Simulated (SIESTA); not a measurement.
# KSc2S4 in SIESTA: convergence with k mesh

Aim: find how far k mesh must go before the results for KSc2S4 settle, at PBEsol. This setting moves, with any that are tied to it; all else stays.

All numbers are computed with SIESTA 5.4.2; they aren't measurements. Logs are shortened: lines on timing, memory, paths and dates and some standing lists are left out, and cuts for length are marked.

**1. Starting point**

The cell holds a slab with vacuum, 7 atoms: a = 3.811 Å, b = 3.811 Å, c = 25.040 Å, α = 90.00°, β = 90.00°, γ = 120.00°.

**2. With k mesh 2 × 2 × 1**

KSc2S4.fdf

```
SystemName                      KSc2S4
SystemLabel                     KSc2S4
NumberOfSpecies                 3
NumberOfAtoms                   7
%block ChemicalSpeciesLabel
  1  16 S
  2  21 Sc
  3  19 K
%endblock ChemicalSpeciesLabel

LatticeConstant                 1.0 Ang
%block LatticeVectors
     3.8106015573     0.0000000000     0.0000000000
    -1.9053007786     3.3000777523     0.0000000000
     0.0000000000     0.0000000000    25.0398295626
%endblock LatticeVectors
AtomicCoordinatesFormat         Fractional
%block AtomicCoordinatesAndAtomicSpecies
     0.6666666667     0.3333333333     0.2995228055  1  S
     0.3333333333     0.6666666667     0.3554369154  2  Sc
     0.0000000000     0.0000000000     0.4113510252  1  S
     0.6666666667     0.3333333333     0.5000000000  3  K
     0.3333333333     0.6666666667     0.5886489748  1  S
     0.0000000000     0.0000000000     0.6445630846  2  Sc
     0.6666666667     0.3333333333     0.7004771945  1  S
%endblock AtomicCoordinatesAndAtomicSpecies

%block kgrid.MonkhorstPack
    2   0   0  0.0
    0   2   0  0.0
    0   0   1  0.0
%endblock kgrid.MonkhorstPack
XC.Functional                   GGA
XC.Authors                      PBEsol
PAO.BasisSize                   DZP
PAO.EnergyShift                 0.003 Ry
Mesh.Cutoff                     800 Ry
OccupationFunction              FD
ElectronicTemperature           0.05 eV
Slab.DipoleCorrection           vacuum
MaxSCFIterations                120
SCF.MustConverge                false
SCF.Mixer.Method                Pulay
SCF.Mixer.Weight                0.25
SCF.Mixer.History               8
SCF.DM.Tolerance                5.0e-05
SCF.H.Tolerance                 1.0e-03 eV
WriteForces                     true
Charge.Mulliken                 end
%block PAO.Basis
  Sc 5
  n=3 0 2
    3.333 0.000
  n=4 0 2
    9.113 0.000
  n=3 1 2
    3.797 0.000
  n=4 1 1
    9.113
  n=3 2 2
    6.982 0.000
  K 5
  n=3 0 2
    3.889 0.000
  n=4 0 2
    9.500 0.000
  n=3 1 2
    4.612 0.000
  n=4 1 1
    9.500
  n=3 2 1
    7.000
%endblock PAO.Basis
```

Potentials or basis: PseudoDojo 0.4 standard (PBEsol files), DZP (energy shift 0.003 Ry; two zetas on semicore shells; d shell added on K).

The run is started by

```
$ siesta KSc2S4.fdf > KSc2S4.out 2>&1
```

KSc2S4.out:

```text
Version         : 5.4.2

[... 6 lines left out ...]
 NOTE: Please see the manual for full details and compatibility measures.

reinit: Reading from file KSc2S4.fdf

reinit: -----------------------------------------------------------------------
reinit: System Name: KSc2S4
reinit: -----------------------------------------------------------------------
reinit: System Label: KSc2S4
reinit: -----------------------------------------------------------------------

initatom: Reading input for the pseudopotentials and atomic orbitals ----------
Species number:   1 Atomic number:   16 Label: S
Species number:   2 Atomic number:   21 Label: Sc
Species number:   3 Atomic number:   19 Label: K

Ground state valence configuration (from tables):   3s02  3p04  3d00  4f00
Ground state valence configuration (from tables):   4s02  4p00  3d01  4f00
Ground state valence configuration (from tables):   4s01  4p00  3d00  4f00

---- Processing specs for species: S
Reading pseudopotential information in PSML from:
  S.psml
PSML file version: 1.1
Using libxc ids:  116 133
GGA--PBEsol XC_GGA_X_PBE_SOL--XC_GGA_C_PBE_SOL ps

---- Processing specs for species: Sc
Reading pseudopotential information in PSML from:
  Sc.psml
PSML file version: 1.1
Using libxc ids:  116 133
GGA--PBEsol XC_GGA_X_PBE_SOL--XC_GGA_C_PBE_SOL ps
Semicore shell(s) with  8 electrons included in the valence for Sc

---- Processing specs for species: K
Reading pseudopotential information in PSML from:
  K.psml
PSML file version: 1.1
Using libxc ids:  116 133
GGA--PBEsol XC_GGA_X_PBE_SOL--XC_GGA_C_PBE_SOL ps
Semicore shell(s) with  8 electrons included in the valence for K

---- Pseudopotential check for Sc

Pseudized shells:
3s( 2.00) rc: 1.35
3p( 6.00) rc: 1.35
3d( 1.00) rc: 1.65
Valence configuration for ps generation: 3s:3p:3d:4s: Total charge:  11.000000
Semicore shell(s): 3s 3p

---- Pseudopotential check for K

Pseudized shells:
[... 902 lines left out ...]
siesta:      5    0.000000   -0.000000    0.009018
siesta:      6    0.000001   -0.000001    0.883772
siesta:      7   -0.000001    0.000001   -0.872857
siesta: ----------------------------------------
siesta:    Tot   -0.000000   -0.000000   -0.000000

siesta: Stress tensor (static) (eV/Ang**3):
siesta:     0.005206    0.000000    0.000000
siesta:     0.000000    0.005206   -0.000000
siesta:     0.000000   -0.000000    0.007367

siesta: Cell volume =        314.882904 Ang**3

siesta: Pressure (static):
siesta:                Solid            Molecule  Units
siesta:          -0.00006455         -0.00003774  Ry/Bohr**3
siesta:          -0.00592652         -0.00346522  eV/Ang**3
siesta:          -9.49533713         -5.55189160  kBar

Basis Enthalpy Calculation:
    Basis Pressure for species 1(S) :      0.2000000 GPa
    Basis Pressure for species 2(Sc) :      0.2000000 GPa
    Basis Pressure for species 3(K) :      0.2000000 GPa

    Orbital volume contribution        =           7.961841 eV
    (Free)E + p_basis*V_orbitals       =       -4645.986639 eV
    (Free)Eharris+ p_basis*V_orbitals  =       -4645.986639 eV

mulliken: Atomic and Orbital Populations:

Species: S
Atom  Qatom  Qorb
               3s      3s      3py     3pz     3px     3py     3pz     3px
               3Pdxy   3Pdyz   3Pdz2   3Pdxz   3Pdx2-y2
   1  6.226   1.750   0.060   1.316   1.616   1.316   0.082  -0.050   0.082
              0.006   0.016   0.009   0.016   0.006
   3  6.583   1.827  -0.007   1.638   1.837   1.638  -0.107  -0.197  -0.107
              0.010   0.017   0.007   0.017   0.010
   5  6.583   1.827  -0.007   1.638   1.837   1.638  -0.107  -0.197  -0.107
              0.010   0.017   0.007   0.017   0.010
   7  6.226   1.750   0.060   1.316   1.616   1.316   0.082  -0.050   0.082
              0.006   0.016   0.009   0.016   0.006

Species: Sc
Atom  Qatom  Qorb
               3s      3s      4s      4s      3py     3pz     3px     3py
               3pz     3px     4py     4pz     4px     3dxy    3dyz    3dz2
               3dxz    3dx2-y2 3dxy    3dyz    3dz2    3dxz    3dx2-y2
   2 10.434   1.937   0.043   0.290   0.139   1.936   1.938   1.936   0.079
              0.067   0.079   0.190   0.243   0.190   0.259   0.297   0.182

              0.297   0.259   0.018   0.027  -0.016   0.027   0.018
   6 10.434   1.937   0.043   0.290   0.139   1.936   1.938   1.936   0.079
              0.067   0.079   0.190   0.243   0.190   0.259   0.297   0.182

              0.297   0.259   0.018   0.027  -0.016   0.027   0.018

Species: K
Atom  Qatom  Qorb
               3s      3s      4s      4s      3py     3pz     3px     3py
               3pz     3px     4py     4pz     4px     3dxy    3dyz    3dz2
               3dxz    3dx2-y2
   4  8.514   1.964   0.046  -0.046   0.168   1.885   1.934   1.885   0.046
              0.072   0.046   0.115   0.028   0.115   0.037   0.078   0.026

              0.078   0.037

mulliken: Qtot =       55.000

Mulliken Atomic Populations:
Atom #   charge [q] valence [e]  Species
     1    -0.226241    6.226241  S
     2     0.565711   10.434289  Sc
     3    -0.582693    6.582693  S
     4     0.486441    8.513559  K
     5    -0.582688    6.582688  S
     6     0.565713   10.434287  Sc
     7    -0.226244    6.226244  S
 Total     0.000000

siesta: Electric dipole (a.u.)  =   -0.000000   -0.000000   -0.000000
siesta: Electric dipole (Debye) =   -0.000000   -0.000000   -0.000000

Job completed
```

It took 2.3 min on 1 thread of Arm Neoverse V2, shared host; peak memory 0.73 GiB.

What came out:

```yaml
Free_energy: -4653.9485 eV
Largest_force: 0.884 eV/Å
Band_gap_on_the_k_mesh: none (metal or under the smearing width)
```

**3. With k mesh 3 × 3 × 1**

KSc2S4.fdf, as its differences from that of step 2:

```diff
@@ -28,4 +28,4 @@
 %block kgrid.MonkhorstPack
-    2   0   0  0.0
-    0   2   0  0.0
+    3   0   0  0.0
+    0   3   0  0.0
     0   0   1  0.0
```

Potentials or basis: PseudoDojo 0.4 standard (PBEsol files), DZP (energy shift 0.003 Ry; two zetas on semicore shells; d shell added on K).

The run is started by

```
$ siesta < KSc2S4.fdf > KSc2S4.out 2>&1
```

Run time: 1.9 min. Hardware: 1 thread of Arm Neoverse V2, shared host; peak memory 0.73 GiB.

Results (log left out):

| Quantity | Value |
| --- | --- |
| Free energy | -4654.8452 eV |
| Largest force | 0.717 eV/Å |
| Band gap on the k mesh | none (metal or under the smearing width) |

**4. With k mesh 4 × 4 × 1**

KSc2S4.fdf, as its differences from that of step 3:

```diff
@@ -28,4 +28,4 @@
 %block kgrid.MonkhorstPack
-    3   0   0  0.0
-    0   3   0  0.0
+    4   0   0  0.0
+    0   4   0  0.0
     0   0   1  0.0
```

The run is started by

```
$ siesta < KSc2S4.fdf > KSc2S4.out 2>&1
```

It took 2 min on 1 thread of Arm Neoverse V2, shared host; peak memory 0.73 GiB.

Results (log left out):

* Free energy: -4654.8843 eV
* Largest force: 0.791 eV/Å
* Band gap on the k mesh: none (metal or under the smearing width)

**5. With k mesh 6 × 6 × 1**

KSc2S4.fdf, as its differences from that of step 4:

```diff
@@ -28,4 +28,4 @@
 %block kgrid.MonkhorstPack
-    4   0   0  0.0
-    0   4   0  0.0
+    6   0   0  0.0
+    0   6   0  0.0
     0   0   1  0.0
```

The run is started by

```
$ siesta KSc2S4.fdf > KSc2S4.out 2>&1
```

Run time: 2 min. Hardware: 1 thread of Arm Neoverse V2, shared host; peak memory 0.73 GiB.

The run converged. Its results:

| Item | Value |
| --- | --- |
| Free energy | -4654.8703 eV |
| Largest force | 0.752 eV/Å |
| Band gap on the k mesh | none (metal or under the smearing width) |

**6. With k mesh 7 × 7 × 1**

KSc2S4.fdf, as its differences from that of step 5:

```diff
@@ -28,4 +28,4 @@
 %block kgrid.MonkhorstPack
-    6   0   0  0.0
-    0   6   0  0.0
+    7   0   0  0.0
+    0   7   0  0.0
     0   0   1  0.0
```

Potentials or basis: PseudoDojo 0.4 standard (PBEsol files), DZP (energy shift 0.003 Ry; two zetas on semicore shells; d shell added on K).

The run is started by

```
$ siesta < KSc2S4.fdf > KSc2S4.out 2>&1
```

It took 2.1 min on 1 thread of Arm Neoverse V2, shared host; peak memory 0.73 GiB.

The run converged. Its results:

* Free energy: -4654.8721 eV
* Largest force: 0.751 eV/Å
* Band gap on the k mesh: none (metal or under the smearing width)

**7. With k mesh 8 × 8 × 1**

KSc2S4.fdf, as its differences from that of step 6:

```diff
@@ -28,4 +28,4 @@
 %block kgrid.MonkhorstPack
-    7   0   0  0.0
-    0   7   0  0.0
+    8   0   0  0.0
+    0   8   0  0.0
     0   0   1  0.0
```

The run is started by

```
$ siesta KSc2S4.fdf > KSc2S4.out 2>&1
```

Wall time 2 min (1 thread of Arm Neoverse V2, shared host); peak memory 0.73 GiB.

Results (log left out):

| Property | Result |
| --- | --- |
| Free energy | -4654.8729 eV |
| Largest force | 0.758 eV/Å |
| Band gap on the k mesh | none (metal or under the smearing width) |

**8. With k mesh 10 × 10 × 1**

KSc2S4.fdf, as its differences from that of step 7:

```diff
@@ -28,4 +28,4 @@
 %block kgrid.MonkhorstPack
-    8   0   0  0.0
-    0   8   0  0.0
+   10   0   0  0.0
+    0  10   0  0.0
     0   0   1  0.0
```

The run is started by

```
$ siesta KSc2S4.fdf > KSc2S4.out 2>&1
```

Run time: 2.1 min. Hardware: 1 thread of Arm Neoverse V2, shared host; peak memory 0.73 GiB.

It converged, with:

```yaml
Free_energy: -4654.8619 eV
Largest_force: 0.767 eV/Å
Band_gap_on_the_k_mesh: none (metal or under the smearing width)
```

**9. Result**

| k mesh | energy less the tightest run, at zero smearing (meV/atom) | largest force (eV/Å) | SCF cycles | CPU time (s) | peak memory (GiB) |
| --- | --- | --- | --- | --- | --- |
| 2 × 2 × 1 | 132.06 | 0.884 | 15 | 140 | 0.73 |
| 3 × 3 × 1 | 0.29 | 0.717 | 12 | 120 | 0.73 |
| 4 × 4 × 1 | -3.09 | 0.791 | 12 | 120 | 0.73 |
| 6 × 6 × 1 | -0.60 | 0.752 | 12 | 120 | 0.73 |
| 7 × 7 × 1 | -1.40 | 0.751 | 12 | 120 | 0.73 |
| 8 × 8 × 1 | -2.18 | 0.758 | 12 | 120 | 0.73 |
| 10 × 10 × 1 | 0.00 | 0.767 | 12 | 120 | 0.73 |

Not settled before the last step: the energy (to 1 meV/atom), the largest force (to 0.005 eV/Å). Meshes of other sizes hit other points, so gaps and Fermi surfaces needn't settle smoothly. The tightest run that finished is the yardstick and may itself not be fully converged.

Caveats: the basis of atomic orbitals isn't converged, which shifts pressures, moduli and gaps.
